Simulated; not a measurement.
# C (Fmmm): test of the smearing width from a Python script

How much does the smearing width move the energy of C (Fmmm)? Aim: a test of the smearing width, for C (Fmmm), run from a script.

All numbers are computed with an electronic-structure code, driven from Python. Level of theory: DFT LDA, plane waves, PAW.

## (1) The structure

Symmetry: Fmmm, No. 69, orthorhombic system. Conventional cell: a = 2.456 Å, b = 4.254 Å, c = 6.696 Å, α = 90.00°, β = 90.00°, γ = 90.00°. C (site symmetry m2m) has 3 C at 1.42 Å as nearest neighbours.

The script holds or builds the structure itself.

## (2) The script

Input file run_smear.py:

```python
"""How the energy of C depends on the smearing."""

import logging
import sys

import dft
from ase import Atoms
from tabulate import tabulate

logging.basicConfig(stream=sys.stdout, format="%(name)s: %(message)s")
logger = logging.getLogger("dft_job")
logger.setLevel(logging.INFO)

atoms = Atoms(
    ["C", "C"],
    scaled_positions=[
        (1 / 6, 5 / 6, 1 / 6),
        (5 / 6, 1 / 6, 5 / 6),
    ],
    cell=[
        (0.0, 2.127, 3.348),
        (1.228, 0.0, 3.348),
        (1.228, 2.127, 0.0),
    ],
    pbc=True,
)
xtal = dft.Crystal.from_ase(atoms)

model = xtal.calculation()
model = model.functional("lda")
model = model.pseudopotentials("paw")
model = model.kpoints(16)
model = model.scf(tolerance=1e-10).forces()
model = model.stress()

rows = []
for value in [0.5, 0.3, 0.2, 0.1]:
    summary = model.occupations("gaussian", width=value).run().report
    rows.append((value, summary["free_energy_ev"] / len(summary["lattice"]["sites"]), summary["n_iterations"], sum(summary["stress_gpa"][i][i] for i in range(3)) / 3, max(abs(f) for row in summary["forces_ev_ang"] for f in row), summary["n_kpoints"]))

print(tabulate(rows, headers=["width (eV)", "F/atom (eV)", "iterations", "P (GPa)", "max component (eV/A)", "k-points"], floatfmt=".4f", tablefmt="github"))

# differences from the last row
for row in rows[:-1]:
    shift = 1000 * (row[1] - rows[-1][1])
    logger.info(f"{row[0]}: {shift:+.2f} meV/atom" + ("  (within 1 meV)" if abs(shift) < 1 else ""))
```

## (3) The calls as engine input

The engine receives this input (first run):

```yaml
crystal:
  lattice:
    - [0.0, 2.127, 3.348]
    - [1.228, 0.0, 3.348]
    - [1.228, 2.127, 0.0]
  atoms:
    - { symbol: C, position: [0.16666666666666666, 0.8333333333333334, 0.16666666666666666] }
    - { symbol: C, position: [0.8333333333333334, 0.1666666666666666, 0.8333333333333334] }
kpoints:
  mp_grid:
    grid: [16, 16, 16]
hamiltonian:
  xc: lda
  pseudopotentials:
    kind: paw
scf:
  convergence:
    dr2_threshold: 1.0e-10
  occupations:
    method: gaussian
    width: 0.5
output:
  forces: true
  stress: true
```

## (4) The run

On the command line:

```console
$ python run_smear.py
```

What it wrote:

```text
DeckWarning: basis.ecutwfc = 420 eV, auto-derived from the records' recommended cutoffs: set by C (normal level)
|   width (eV) |   F/atom (eV) |   iterations |   P (GPa) |   max component (eV/A) |   k-points |
|--------------|---------------|--------------|-----------|------------------------|------------|
|       0.5000 |     -242.9813 |            7 |   -3.8104 |                 0.0022 |        621 |
|       0.3000 |     -242.9807 |            7 |   -3.8215 |                 0.0009 |        621 |
|       0.2000 |     -242.9805 |            7 |   -3.8204 |                 0.0046 |        621 |
|       0.1000 |     -242.9804 |            7 |   -3.8179 |                 0.0118 |        621 |
dft_job: 0.5: -0.88 meV/atom  (within 1 meV)
dft_job: 0.3: -0.25 meV/atom  (within 1 meV)
dft_job: 0.2: -0.09 meV/atom  (within 1 meV)
```

(Warnings from the package without file and line.)

Run time: 26 s. Hardware: 1 thread of Arm Neoverse V1, shared host; peak memory 0.43 GiB.

## (5) What changed from run to run

The engine's inputs for the other runs:

Run 2, against run 1:

```diff
@@ -21 +21 @@
-    width: 0.5
+    width: 0.3
```

Run 3, against run 1:

```diff
@@ -21 +21 @@
-    width: 0.5
+    width: 0.2
```

Run 4, against run 1:

```diff
@@ -21 +21 @@
-    width: 0.5
+    width: 0.1
```

## (6) The runs side by side

One row for each of the 4 runs:

| run | width (eV) | energy from run 4 (meV/atom) | the same at zero width (meV/atom) | pressure (GPa) | SCF cycles | CPU time (s) |
| --- | --- | --- | --- | --- | --- | --- |
| 1 | 0.5 | -0.88 | 0.27 | -3.81 | 7 | 6.5 |
| 2 | 0.3 | -0.25 | 0.03 | -3.82 | 7 | 6.3 |
| 3 | 0.2 | -0.09 | 0.02 | -3.82 | 7 | 6.2 |
| 4 | 0.1 | 0.00 | 0.00 | -3.82 | 7 | 6.3 |

Energies are free energies F = E - TS of the smeared occupations. 

## (7) Results

| quantity | value |
| --- | --- |
| runs compared | 4 |
| last run but one, from the last | -0.09 meV/atom |
| within 5 meV/atom of the last run from | 0.5 |

What this shows: Going from 0.1 to 0.5 eV changes F by -0.9 meV an atom. The pressure moves from -3.82 to -3.81 GPa. Pressure is positive in compression. This isn't the structure that C takes at ambient conditions.
